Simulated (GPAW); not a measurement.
Crystal: VGe3.

```
Ge V
1.0
     4.76800    0.00000    0.00000
     0.00000    4.76800    0.00000
     0.00000    0.00000    4.76800
Ge V
6 2
Direct
  0.00000 0.50000 0.25000
  0.00000 0.50000 0.75000
  0.50000 0.25000 0.00000
  0.75000 0.00000 0.50000
  0.50000 0.75000 0.00000
  0.25000 0.00000 0.50000
  0.50000 0.50000 0.50000
  0.00000 0.00000 0.00000
```

Base run:

* Program: GPAW 26.7.0
* Functional: PBEsol
* Potentials or basis: PAW data sets generated in the run's folder for this functional
* Cutoff: 600 eV
* Basis: pw
* k mesh: 5 × 5 × 5
* Occupations: fermi-dirac, width 0.05 eV
* Spin: collinear spin, ferromagnetic start
* Starting moments: [0.0, 0.0, 0.0, 0.0, 0.0, 0.0, 2.0, 2.0] μB
* Hubbard terms: V d U = 8 eV

Its results: pressure 46.2 GPa; net moment 5.57 μB per cell; site moments Ge -0.01; V +2.58 μB.

Q: The run is repeated on the same cell with these changes: hubbard terms from V d U = 8 eV to V d U = 2 eV. What comes out?

A: Pressure 25.6 GPa; net moment 3.01 μB per cell; site moments Ge -0.04; V +1.48 μB.

Caveats: the U is typed as a test and isn't derived for this compound; the pressure on the cell as given is tens of GPa (some runs).

Not every run made on this cell is shown here.

Cost: of two timed runs behind this (PBEsol+U band structure; inputs of 8 atoms), the shorter needed 4.6 min of wall time and the longer 4.8 min, on one thread of AMD EPYC 9R45 (Zen 5). The hosts were shared, so the times are rough.
